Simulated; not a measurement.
# N₂ on a Rh(100) slab cut from the Fm-3m phase: a probe moved over the surface at fixed height

How does the energy of N₂ on a Rh(100) slab cut from the Fm-3m phase (12 atoms of substrate and one adsorbate in a 2 × 2 cell) change over two coordinates at once? A grid of runs gives the map.

Method: DFT PBE+D3(BJ), scalar-relativistic, plane waves, PAW.

3 further runs of the same task are left out: 1 that didn't finish, 2 set aside as unsound or not needed.

## Step 1: The structure to begin with

The structure is cubic, space group Fm-3m (No. 225). The conventional cell has a = 3.793 Å, b = 3.793 Å, c = 3.793 Å, α = 90.00°, β = 90.00°, γ = 90.00°. Around Rh (site symmetry m-3m) lie 12 Rh at 2.68 Å.

Coordinates:

```cif
data_structure
_symmetry_space_group_name_H-M 'P 1'
_symmetry_Int_Tables_number 1
_cell_length_a 2.6824
_cell_length_b 2.6824
_cell_length_c 2.6824
_cell_angle_alpha 60.000
_cell_angle_beta 60.000
_cell_angle_gamma 60.000
_cell_volume 13.65
loop_
_atom_site_label
_atom_site_type_symbol
_atom_site_fract_x
_atom_site_fract_y
_atom_site_fract_z
_atom_site_occupancy
Rh1 Rh 0.00000 0.00000 0.00000 1
```

This cell was relaxed beforehand with the same method: volume 13.65 Å³/atom, gap on the mesh none (metal).

## Step 2: Setting up the map

Atoms count from 1 in the order of the input.

N2 is moved over the surface cell at a fixed height above a rigid substrate; the origin of the map has the adsorbate above Rh9; the height is held at 3.70 Å.

The axes are (1) position of N13 along the first surface vector, from above Rh9: 6 values from 0.000 to 0.833, periodic; (2) position of N13 along the second surface vector, from above Rh9: 6 values from 0.000 to 0.833, periodic.

Nothing else is relaxed. Points are written as (first, second).

The two vectors of the plane (Å): (2.682, 0.000, 0.000); (0.000, 2.682, 0.000).

Of the runs on the grid, 8 are shown in the steps below; the others differ only in the two coordinates.

## Step 3: Grid point (0/6, 0/6) of the map's two axes

The cell repeats along c, and a dipole correction in the vacuum removes the field between the copies.

Contents of input.yaml:

```yaml
crystal:
  lattice:
    - [5.3647949778, 0.0, 0.0]
    - [0.0, 5.3647949778, 0.0]
    - [0.0, 0.0, 22.4873114942]
  atoms:
    - { symbol: Rh, position: [0.25, 0.25, 0.1778780892] }
    - { symbol: Rh, position: [0.25, 0.75, 0.1778780892] }
    - { symbol: Rh, position: [0.75, 0.25, 0.1778780892] }
    - { symbol: Rh, position: [0.75, 0.75, 0.1778780892] }
    - { symbol: Rh, position: [0.0, 0.0, 0.2598716237] }
    - { symbol: Rh, position: [0.0, 0.5, 0.2598716237] }
    - { symbol: Rh, position: [0.5, 0.0, 0.2598716237] }
    - { symbol: Rh, position: [0.5, 0.5, 0.2598716237] }
    - { symbol: Rh, position: [0.25, 0.25, 0.3418510699] }
    - { symbol: Rh, position: [0.25, 0.75, 0.3418510699] }
    - { symbol: Rh, position: [0.75, 0.25, 0.3418510699] }
    - { symbol: Rh, position: [0.75, 0.75, 0.3418510699] }
    - { symbol: "N", position: [0.25, 0.25, 0.5063883024] }
    - { symbol: "N", position: [0.25, 0.25, 0.555304777] }
basis:
  ecutwfc: 420
kpoints:
  mp_grid: { grid: [5, 5, 1] }
hamiltonian:
  xc: pbe
  dispersion: d3bj
scf:
  occupations: { method: gaussian, width: 0.1 }
output:
  forces: true
  eigenvalues: true
efield:
  axis: 3
  dipole_correction: true
  ramp_width: 0.04
```

The run is started by

```
dft run input.yaml --threads 2 --pin off --max-ram 6144MiB --backend cpu --events-out ev --progress --plain --runs-dir out
```

Log, cut to the lines that bear on the results:

```text
Warning: RAYON_NUM_THREADS=2 ignored (pool sized by the plan → 2); use --threads N
[...]
Pseudopotentials: kind: paw
Pseudopotential: Rh, paw, valence charge 17, recommended cutoff 420 eV (normal), Rh.paw
Pseudopotential: N, paw, valence charge 5, recommended cutoff 420 eV (normal), N.paw
Functional definition: PBE
[...]
Crystal: 14 atoms, lattice volume = 647.208 Å³
Basis set: ecut = 420 eV, 12603 PW (Γ), exchange–correlation on 72×72×320 points (8 copies of the dense FFT grid, shifted against one another)
Bands: 129, of which v1, the nominal top of the filled ones, is band 107 counted from 1 (106 counted from 0)
Symmetry: 8 space group operations
Space group: P4mm (ITA 99), of the structure as read, at distance tolerance 8.6e-5 Å
k-points: 6 of 25
[...]
SCF iter   1: F=—  HF=-77599.216482 eV  |F-HF|=—  |Δ(HF+E_count)|=         —  Δρ=7.72e-3  dr2=4.13e-1  ethr=1.77e-3  p=-0.096 e·Å  D=-2.69e-2 V/Å  ΔV_dip=0.61 eV  dr2_dipole=1.08e-1  V_vac-E_F(+/−)=5.30/4.70 eV  ⟨swp⟩=7.7  Hψ=3278  notcnv=0  defer=6
[...]
SCF iter  11: F=-77599.189358 eV  HF=-77599.189358 eV  |F-HF|=8.18e-8  |Δ(HF+E_count)|=   1.33e-7  Δρ=1.73e-6  dr2=4.50e-8  ethr=4.67e-11  p=0.011 e·Å  D=2.96e-3 V/Å  ΔV_dip=-0.07 eV  dr2_dipole=5.81e-9  V_vac-E_F(+/−)=4.87/4.94 eV  ⟨swp⟩=22.3  Hψ=3428  notcnv=0
[...]
SCF converged after 11 iterations
Free energy (F): -77599.189358 eV
[...]
E sigma→0 (E₀):  -77599.139121 eV
Entropy (-TS):   -0.100473 eV (-7.177 meV/atom)
Fermi energy:    2.408125 eV
Dipole field:    D = 0.003016 V/Å  (p = 0.010789 e·Å, saw-weighted, corrected)
Work function:   Φ+ = 4.8713 eV   Φ− = 4.9391 eV
Levels:          The Fermi level and band energies are counted from a zero that moves with the ramp; work functions are not
[...]
--- Forces (eV/Å), atoms counted from 1 ---
  atom   1  Rh     0.00000000     0.00000000     0.02098271
  atom   2  Rh     0.00000000     0.00000000     0.01623764
  atom   3  Rh     0.00000000     0.00000000     0.01623764
  atom   4  Rh     0.00000000     0.00000000     0.02085148
  atom   5  Rh    -0.00000633    -0.00000633    -0.00351234
  atom   6  Rh    -0.00000633     0.00000633    -0.00351234
  atom   7  Rh     0.00000633    -0.00000633    -0.00351234
  atom   8  Rh     0.00000633     0.00000633    -0.00351234
[...]
--- Band table (eV; the first three rows and the last of 6) ---
[...]
```

Wall time 21 s (2 threads of Intel Xeon Platinum 8259CL at 2.50GHz (Skylake/Cascade Lake), shared host); peak memory 1.3 GiB.

This gives work function 4.87 eV (top face), 4.94 eV (bottom face); dipole along +c 0.011 e·Å per cell.

## Step 4: Grid point (0/6, 2/6) of the map's two axes

input.yaml, as its differences from that of step 3:

```diff
@@ -18,4 +18,4 @@
     - { symbol: Rh, position: [0.75, 0.75, 0.3418510699] }
-    - { symbol: "N", position: [0.25, 0.25, 0.5063883024] }
-    - { symbol: "N", position: [0.25, 0.25, 0.555304777] }
+    - { symbol: "N", position: [0.25, 0.4166666667, 0.5063883024] }
+    - { symbol: "N", position: [0.25, 0.4166666667, 0.555304777] }
 basis:
```

The run is started by

```
dft run input.yaml --threads 2 --pin off --max-ram 6144MiB --backend cpu --events-out ev --progress --plain --runs-dir out
```

Log, cut to the lines that bear on the results:

```text
[...]
SCF converged after 11 iterations
Free energy (F): -77599.186655 eV
[...]
E sigma→0 (E₀):  -77599.136363 eV
Entropy (-TS):   -0.100584 eV (-7.185 meV/atom)
Fermi energy:    2.403350 eV
Dipole field:    D = 0.002507 V/Å  (p = 0.008968 e·Å, saw-weighted, corrected)
Work function:   Φ+ = 4.8830 eV   Φ− = 4.9394 eV
Levels:          The Fermi level and band energies are counted from a zero that moves with the ramp; work functions are not
[...]
--- Forces (eV/Å), atoms counted from 1 ---
  atom   1  Rh     0.00000000     0.00084129     0.01943734
  atom   2  Rh     0.00000000    -0.00046454     0.01713783
  atom   3  Rh     0.00000000    -0.00233079     0.01746971
  atom   4  Rh     0.00000000     0.00289260     0.01979258
  atom   5  Rh     0.00358093     0.00051254    -0.00261504
  atom   6  Rh    -0.00332540     0.00054207    -0.00352678
  atom   7  Rh    -0.00358093     0.00051254    -0.00261504
  atom   8  Rh     0.00332540     0.00054207    -0.00352678
[...]
--- Band table (eV; the first three rows and the last of 9) ---
[...]
```

It took 31 s on 2 threads of Intel Xeon Platinum 8259CL at 2.50GHz (Skylake/Cascade Lake), shared host; peak memory 1.4 GiB.

Read from this run: work function 4.88 eV (top face), 4.94 eV (bottom face); dipole along +c 0.009 e·Å per cell.

## Step 5: Grid point (2/6, 2/6) of the map's two axes

input.yaml, as its differences from that of step 4:

```diff
@@ -18,4 +18,4 @@
     - { symbol: Rh, position: [0.75, 0.75, 0.3418510699] }
-    - { symbol: "N", position: [0.25, 0.4166666667, 0.5063883024] }
-    - { symbol: "N", position: [0.25, 0.4166666667, 0.555304777] }
+    - { symbol: "N", position: [0.4166666667, 0.4166666667, 0.5063883024] }
+    - { symbol: "N", position: [0.4166666667, 0.4166666667, 0.555304777] }
 basis:
```

The run is started by

```
dft run input.yaml --threads 2 --pin off --max-ram 6144MiB --backend cpu --events-out ev --progress --plain --runs-dir out
```

Log, cut to the lines that bear on the results:

```text
Warning: RAYON_NUM_THREADS=2 ignored (pool sized by the plan → 2); use --threads N
[...]
Pseudopotentials: kind: paw
Pseudopotential: Rh, paw, valence charge 17, recommended cutoff 420 eV (normal), Rh.paw
Pseudopotential: N, paw, valence charge 5, recommended cutoff 420 eV (normal), N.paw
Functional definition: PBE
[...]
Crystal: 14 atoms, lattice volume = 647.208 Å³
Basis set: ecut = 420 eV, 12603 PW (Γ), exchange–correlation on 72×72×320 points (8 copies of the dense FFT grid, shifted against one another)
Bands: 129, of which v1, the nominal top of the filled ones, is band 107 counted from 1 (106 counted from 0)
Symmetry: 2 space group operations
Space group: Cm (ITA 8), of the structure as read, at distance tolerance 8.6e-5 Å
k-points: 9 of 25 (time reversal used)
[...]
SCF converged after 11 iterations
Free energy (F): -77599.184749 eV
[...]
E sigma→0 (E₀):  -77599.134420 eV
Entropy (-TS):   -0.100658 eV (-7.190 meV/atom)
Fermi energy:    2.398696 eV
Dipole field:    D = 0.002000 V/Å  (p = 0.007155 e·Å, saw-weighted, corrected)
Work function:   Φ+ = 4.8944 eV   Φ− = 4.9394 eV
Levels:          The Fermi level and band energies are counted from a zero that moves with the ramp; work functions are not
[...]
--- Forces (eV/Å), atoms counted from 1 ---
  atom   1  Rh     0.00001220     0.00001220     0.01881226
  atom   2  Rh    -0.00157871     0.00030303     0.01787716
  atom   3  Rh     0.00030303    -0.00157871     0.01787716
  atom   4  Rh     0.00197678     0.00197678     0.01921845
  atom   5  Rh     0.00259381     0.00259381    -0.00095417
  atom   6  Rh    -0.00159554    -0.00090485    -0.00494384
  atom   7  Rh    -0.00090485    -0.00159554    -0.00494384
  atom   8  Rh     0.00168119     0.00168119    -0.00063803
[...]
--- Band table (eV; the first three rows and the last of 9) ---
[...]
```

Run time: 33 s. Hardware: 2 threads of Intel Xeon Platinum 8259CL at 2.50GHz (Skylake/Cascade Lake), shared host; peak memory 1.4 GiB.

Read from this run: work function 4.89 eV (top face), 4.94 eV (bottom face); dipole along +c 0.007 e·Å per cell.

## Step 6: The run at (0/6, 1/6) of the map's two axes

input.yaml, as its differences from that of step 5:

```diff
@@ -18,4 +18,4 @@
     - { symbol: Rh, position: [0.75, 0.75, 0.3418510699] }
-    - { symbol: "N", position: [0.4166666667, 0.4166666667, 0.5063883024] }
-    - { symbol: "N", position: [0.4166666667, 0.4166666667, 0.555304777] }
+    - { symbol: "N", position: [0.25, 0.3333333333, 0.5063883024] }
+    - { symbol: "N", position: [0.25, 0.3333333333, 0.555304777] }
 basis:
```

The run is started by

```
dft run input.yaml --threads 2 --pin off --max-ram 6144MiB --backend cpu --events-out ev --progress --plain --runs-dir out
```

Log, cut to the lines that bear on the results:

```text
Warning: RAYON_NUM_THREADS=2 ignored (pool sized by the plan → 2); use --threads N
[...]
Pseudopotentials: kind: paw
Pseudopotential: Rh, paw, valence charge 17, recommended cutoff 420 eV (normal), Rh.paw
Pseudopotential: N, paw, valence charge 5, recommended cutoff 420 eV (normal), N.paw
Functional definition: PBE
[...]
Crystal: 14 atoms, lattice volume = 647.208 Å³
Basis set: ecut = 420 eV, 12603 PW (Γ), exchange–correlation on 72×72×320 points (8 copies of the dense FFT grid, shifted against one another)
Bands: 129, of which v1, the nominal top of the filled ones, is band 107 counted from 1 (106 counted from 0)
Symmetry: 2 space group operations
Space group: Pm (ITA 6), of the structure as read, at distance tolerance 8.6e-5 Å
k-points: 9 of 25 (time reversal used)
[...]
SCF converged after 11 iterations
Free energy (F): -77599.188463 eV
[...]
E sigma→0 (E₀):  -77599.138207 eV
Entropy (-TS):   -0.100511 eV (-7.179 meV/atom)
Fermi energy:    2.406537 eV
Dipole field:    D = 0.002848 V/Å  (p = 0.010186 e·Å, saw-weighted, corrected)
Work function:   Φ+ = 4.8752 eV   Φ− = 4.9392 eV
Levels:          The Fermi level and band energies are counted from a zero that moves with the ramp; work functions are not
[...]
--- Forces (eV/Å), atoms counted from 1 ---
  atom   1  Rh     0.00000000     0.00055639     0.02053489
  atom   2  Rh     0.00000000    -0.00017820     0.01646823
  atom   3  Rh     0.00000000    -0.00123175     0.01656855
  atom   4  Rh     0.00000000     0.00179512     0.02057577
  atom   5  Rh     0.00211696     0.00052053    -0.00303037
  atom   6  Rh    -0.00203767     0.00054622    -0.00369293
  atom   7  Rh    -0.00211696     0.00052053    -0.00303037
  atom   8  Rh     0.00203767     0.00054622    -0.00369293
[...]
--- Band table (eV; the first three rows and the last of 9) ---
[...]
```

It took 31 s on 2 threads of Intel Xeon Platinum 8259CL at 2.50GHz (Skylake/Cascade Lake), shared host; peak memory 1.4 GiB.

From the log: work function 4.88 eV (top face), 4.94 eV (bottom face); dipole along +c 0.010 e·Å per cell.

(Continued in part 2 of 2.)
